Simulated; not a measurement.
# AsH2 (doublet): wave-function methods side by side at distance As1–H3 = 2.431 Å, cc-pVDZ, part 2 of 2

Gaussian basis; cc-pVDZ, core rule «outside noble gas», up to 14 orbitals frozen.

## (11) CASSCF and MRCISD+Q, 7 electrons in 6 orbitals

File in.yaml:

```yaml
crystal:
  periodic: [false, false, false]
  atoms:
    - {symbol: As, position_ang: [0.000000, -0.036433, -0.008432]}
    - {symbol: H, position_ang: [0.000000, 1.036172, -1.094327]}
    - {symbol: H, position_ang: [0.000000, 1.671912, 1.721111]}
basis:
  gaussian: {orbitals: cc-pVDZ}
magnetization: {spin_polarized: false, initial_magnetization: 1}
correlation: {method: fic_mrcisd_q, electrons: outside_noble_gas, active_space: {window: {electrons: 7, orbitals: 6}, shells: [{species: As, l: s, shell: 4}, {species: As, l: p, shell: 4}, {species: H, l: s, shell: 1}]}}
```

Launch:

```sh
dft run in.yaml --threads 1 --pin off --events-out ev --progress --plain --max-ram 2393MiB
```

Standard output, shortened:

```text
Functional definition: HF
  name "HF"
  cite "Fock, Z. Phys. 61, 126 (1930) doi:10.1007/BF01340294"
  parent pbe
[...]
696 factors; integrals over basis functions are off by at most 1.5e-7 eV
[...]
mean field -60823.05090827 eV, -2235.2058935342 hartree, gradient 2.8e-6 eV, S^2 0.750000; 1 other end points of the search recorded, 0 dependent functions left out
reference -60823.05090827 eV, -2235.2058935342 hartree; 18, 17 occupied and 19, 20 virtual orbitals, 696 factors
state -60825.00163743 eV, -2235.2775815086 hartree
contracted CI cycle   1: correlation 0.00000000 eV, 0.0000000000 hartree, residual 1.06e1 eV
contracted CI cycle   2: correlation -2.14452547 eV, -0.0788098574 hartree, residual 1.93e0 eV
contracted CI cycle   3: correlation -2.21197799 eV, -0.0812886919 hartree, residual 3.61e-1 eV
contracted CI cycle   4: correlation -2.21436236 eV, -0.0813763159 hartree, residual 8.46e-2 eV
contracted CI cycle   5: correlation -2.21449326 eV, -0.0813811262 hartree, residual 2.05e-2 eV
contracted CI cycle   6: correlation -2.21450076 eV, -0.0813814018 hartree, residual 4.70e-3 eV
contracted CI cycle   7: correlation -2.21450112 eV, -0.0813814152 hartree, residual 1.05e-3 eV
contracted CI cycle   8: correlation -2.21450114 eV, -0.0813814159 hartree, residual 2.36e-4 eV
state -60825.00163743 eV, -2235.2775815086 hartree; corrected -60827.32362699 eV, -2235.3629130513 hartree
Total energy: -60827.32362699 eV, -2235.3629130513 hartree
Checks for a lower state left out: starts, orbital_swaps
```

Run time: 1.3 s. Hardware: 1 thread of Arm Neoverse V2, shared host.

From the report: 150 determinants; active occupations 1.99, 1.97, 1.74, 1.00, 0.26, 0.03.

## (12) CASSCF and NEVPT4(SD), 7 electrons in 6 orbitals

File in.yaml:

```yaml
crystal:
  periodic: [false, false, false]
  atoms:
    - {symbol: As, position_ang: [0.000000, -0.036433, -0.008432]}
    - {symbol: H, position_ang: [0.000000, 1.036172, -1.094327]}
    - {symbol: H, position_ang: [0.000000, 1.671912, 1.721111]}
basis:
  gaussian: {orbitals: cc-pVDZ}
magnetization: {spin_polarized: false, initial_magnetization: 1}
correlation: {method: fic_nevpt4_sd, electrons: outside_noble_gas, active_space: {window: {electrons: 7, orbitals: 6}, shells: [{species: As, l: s, shell: 4}, {species: As, l: p, shell: 4}, {species: H, l: s, shell: 1}]}}
```

Same command.

Standard output:

```text
Functional definition: HF
  name "HF"
  cite "Fock, Z. Phys. 61, 126 (1930) doi:10.1007/BF01340294"
  parent pbe
  exchange = exact_x
  correlation = 0
696 factors; integrals over basis functions are off by at most 1.5e-7 eV
mean field evaluation 1: about -60822.7594 eV, gradient 6.5e0 eV
mean field evaluation 2: about -60822.7707 eV, gradient 6.5e0 eV
mean field evaluation 4: about -60823.0472 eV, gradient 7.9e-1 eV
mean field evaluation 8: about -60823.0509 eV, gradient 3.8e-4 eV
mean field evaluation 16: about -60821.8777 eV, gradient 4.5e-2 eV
mean field -60823.05090827 eV, -2235.2058935342 hartree, gradient 2.8e-6 eV, S^2 0.750000; 1 other end points of the search recorded, 0 dependent functions left out
reference -60823.05090827 eV, -2235.2058935342 hartree; 18, 17 occupied and 19, 20 virtual orbitals, 696 factors
state -60825.00163743 eV, -2235.2775815086 hartree
state -60825.00163743 eV, -2235.2775815086 hartree; corrected -60827.27121343 eV, -2235.3609868884 hartree
Total energy: -60827.27121343 eV, -2235.3609868884 hartree
Checks for a lower state left out: starts, orbital_swaps
```

Run time: 1.3 s. Hardware: 1 thread of Arm Neoverse V2, shared host.

From the report: 150 determinants; active occupations 1.99, 1.97, 1.74, 1.00, 0.26, 0.03.

## (13) CASSCF and NEVPT2, 7 electrons in 6 orbitals

File in.yaml:

```yaml
crystal:
  periodic: [false, false, false]
  atoms:
    - {symbol: As, position_ang: [0.000000, -0.036433, -0.008432]}
    - {symbol: H, position_ang: [0.000000, 1.036172, -1.094327]}
    - {symbol: H, position_ang: [0.000000, 1.671912, 1.721111]}
basis:
  gaussian: {orbitals: cc-pVDZ}
magnetization: {spin_polarized: false, initial_magnetization: 1}
correlation: {method: sc_nevpt2, electrons: outside_noble_gas, active_space: {window: {electrons: 7, orbitals: 6}, shells: [{species: As, l: s, shell: 4}, {species: As, l: p, shell: 4}, {species: H, l: s, shell: 1}]}}
```

Same command.

Standard output:

```text
Functional definition: HF
  name "HF"
  cite "Fock, Z. Phys. 61, 126 (1930) doi:10.1007/BF01340294"
  parent pbe
  exchange = exact_x
  correlation = 0
696 factors; integrals over basis functions are off by at most 1.5e-7 eV
mean field evaluation 1: about -60822.7594 eV, gradient 6.5e0 eV
mean field evaluation 2: about -60822.7707 eV, gradient 6.5e0 eV
mean field evaluation 4: about -60823.0472 eV, gradient 7.9e-1 eV
mean field evaluation 8: about -60823.0509 eV, gradient 3.8e-4 eV
mean field evaluation 16: about -60821.8777 eV, gradient 4.5e-2 eV
mean field -60823.05090827 eV, -2235.2058935342 hartree, gradient 2.8e-6 eV, S^2 0.750000; 1 other end points of the search recorded, 0 dependent functions left out
reference -60823.05090827 eV, -2235.2058935342 hartree; 18, 17 occupied and 19, 20 virtual orbitals, 696 factors
state -60825.00163743 eV, -2235.2775815086 hartree
state -60825.00163743 eV, -2235.2775815086 hartree; corrected -60826.76780507 eV, -2235.3424869722 hartree
Total energy: -60826.76780507 eV, -2235.3424869722 hartree
Checks for a lower state left out: starts, orbital_swaps
```

Wall time 1.1 s (1 thread of Arm Neoverse V2, shared host).

From the report: 150 determinants; active occupations 1.99, 1.97, 1.74, 1.00, 0.26, 0.03.

## (14) Full CI

File in.yaml:

```yaml
crystal:
  periodic: [false, false, false]
  atoms:
    - {symbol: As, position_ang: [0.000000, -0.036433, -0.008432]}
    - {symbol: H, position_ang: [0.000000, 1.036172, -1.094327]}
    - {symbol: H, position_ang: [0.000000, 1.671912, 1.721111]}
basis:
  gaussian: {orbitals: cc-pVDZ}
magnetization: {spin_polarized: false, initial_magnetization: 1}
correlation: {method: fci, electrons: outside_noble_gas}
```

The command is unchanged.

Standard output, shortened:

```text
Functional definition: HF
  name "HF"
  cite "Fock, Z. Phys. 61, 126 (1930) doi:10.1007/BF01340294"
  parent pbe
[...]
696 factors; integrals over basis functions are off by at most 1.5e-7 eV
[...]
mean field -60823.05090827 eV, -2235.2058935342 hartree, gradient 2.8e-6 eV, S^2 0.750000; 1 other end points of the search recorded, 0 dependent functions left out
[...]
unrestricted determinant -60824.05969707 eV, -2235.2429658391 hartree, S^2 1.5013
14 core orbitals not correlated: weight in the atoms' cores, before any rotation towards them, 1.000 or more for the frozen orbitals, at most 0.000 for the correlated occupied ones
reference -60823.05090827 eV, -2235.2058935342 hartree; 4, 3 occupied and 19, 20 virtual orbitals, 696 factors
state -60827.30652264 eV, -2235.3622844777 hartree
Total energy: -60827.30652264 eV, -2235.3622844777 hartree
```

It took 83 s on 1 thread of Arm Neoverse V2, shared host; peak memory 1 GiB.

From the report: 7,840,360 determinants, symmetry A''.

## (15) Natural occupations

Natural occupations of the FCI state about the gap (report; correlated orbitals 1 to 10): 1.961, 1.940, 1.738, 0.992, 0.255, 0.041, 0.010, 0.010, 0.010, 0.009. The count of effectively unpaired electrons, Σ n²(2 − n)², is 1.43; a single determinant of this spin has 1.

## (16) All levels against the top one

The yardstick is full CI for this spin, exact in this basis with these frozen cores. Rows without a time are mean-field rows or come out of runs for another level: lower rungs of the coupled-cluster runs, CASSCF and MRCISD of the multireference runs, or the Hartree-Fock search. The times of RCCSD(T), UCCSD(T) include forces.

Differences are taken before rounding.

| method | energy from the lowest ROHF (meV) | from FCI (meV) | time |
| --- | --- | --- | --- |
| ROHF | 0.0 | +4255.6 |  |
| UHF | -1008.8 | +3246.9 |  |
| RMP2 | -3021.4 | +1234.3 |  |
| UMP2 | -3177.8 | +1077.9 |  |
| CISD | -3783.0 | +472.7 | 0.66 s |
| RCCSD | -4065.7 | +189.9 |  |
| UCCSD | -4059.0 | +196.6 |  |
| RCCSD(T) | -4219.3 | +36.3 | 2.7 s |
| UCCSD(T) | -4177.2 | +78.5 | 3.6 s |
| BCCD(T) | -4211.5 | +44.1 | 2.3 s |
| RCCSDT | -4249.0 | +6.7 |  |
| UCCSDT | -4249.2 | +6.5 |  |
| RCCSDT(Q) | -4255.0 | +0.6 | 5.5 s |
| UCCSDT(Q) | -4256.5 | -0.9 | 6.5 s |
| CASSCF pair | -1390.8 | +2864.8 |  |
| NEVPT2 pair | -3666.7 | +589.0 | 0.72 s |
| MRCISD pair | -4105.3 | +150.4 |  |
| MRCISD+Q pair | -4279.4 | -23.7 | 0.87 s |
| CASSCF valence | -1950.8 | +2304.9 |  |
| NEVPT2 valence | -3716.9 | +538.7 | 1.1 s |
| NEVPT4(SD) valence | -4220.3 | +35.3 | 1.3 s |
| MRCISD valence | -4165.3 | +90.4 |  |
| MRCISD+Q valence | -4272.7 | -17.1 | 1.3 s |
| FCI | -4255.6 | 0 | 83 s |

Among the levels timed on like hardware and quicker than the yardstick, those that no quicker one beats, quickest first: CISD (0.66 s, +472.7 meV); MRCISD+Q pair (0.87 s, -23.7 meV); MRCISD+Q valence (1.3 s, -17.1 meV); RCCSDT(Q) (5.5 s, +0.6 meV).

## (17) What came out

What follows sums up all 2 parts.

| quantity | value |
| --- | --- |
| FCI from the ROHF energy | -4.2556 eV |
| RMP2 from FCI | +1234.3 meV |
| UMP2 from FCI | +1077.9 meV |
| RCCSD from FCI | +189.9 meV |
| RCCSD(T) from FCI | +36.3 meV |
| UCCSD(T) from FCI | +78.5 meV |
| RCCSDT(Q) from FCI | +0.6 meV |
| UCCSDT(Q) from FCI | -0.9 meV |
| NEVPT2 pair from FCI | +589.0 meV |
| MRCISD+Q pair from FCI | -23.7 meV |
| NEVPT2 valence from FCI | +538.7 meV |
| levels within 1 kcal/mol (43 meV) | RCCSD(T), RCCSDT, UCCSDT, RCCSDT(Q), UCCSDT(Q), MRCISD+Q pair, NEVPT4(SD) valence, MRCISD+Q valence |
| T1 diagnostic | 0.045 |
| effectively unpaired electrons | 1.43 |

In words: RCCSD(T) misses by +36.3 meV, 0.9 % of the correlation energy. CCSD(T) misses by +36.3 meV on the restricted determinant and by +78.5 meV on the unrestricted one; the two need not hold the same state or core. MRCISD+Q pair, MRCISD+Q valence fall below full CI: the +Q correction isn't variational, and the cores differ from full CI's. The occupations show static correlation (1.43 effectively unpaired electrons where one determinant has 1). Of the multireference levels listed MRCISD+Q valence comes nearest in total energy (-17.1 meV), which doesn't show that its space is the better one. These misses are within one basis, not against nature; the frozen cores of restricted and unrestricted runs differ, which can shift their rows.

Levels on UHF freeze UHF's core orbitals, full CI those of ROHF, so the U rows can settle a little off it for that reason alone.

With open shells the CI space here admits some higher excitations, so it is larger than plain CISD.

RCCSDT(Q) reaches 0.6 meV from the reference in 5.5 s, where FCI took 83 s; the quickest level in the cost chart, CISD, takes 0.66 s and misses by 472.7 meV.
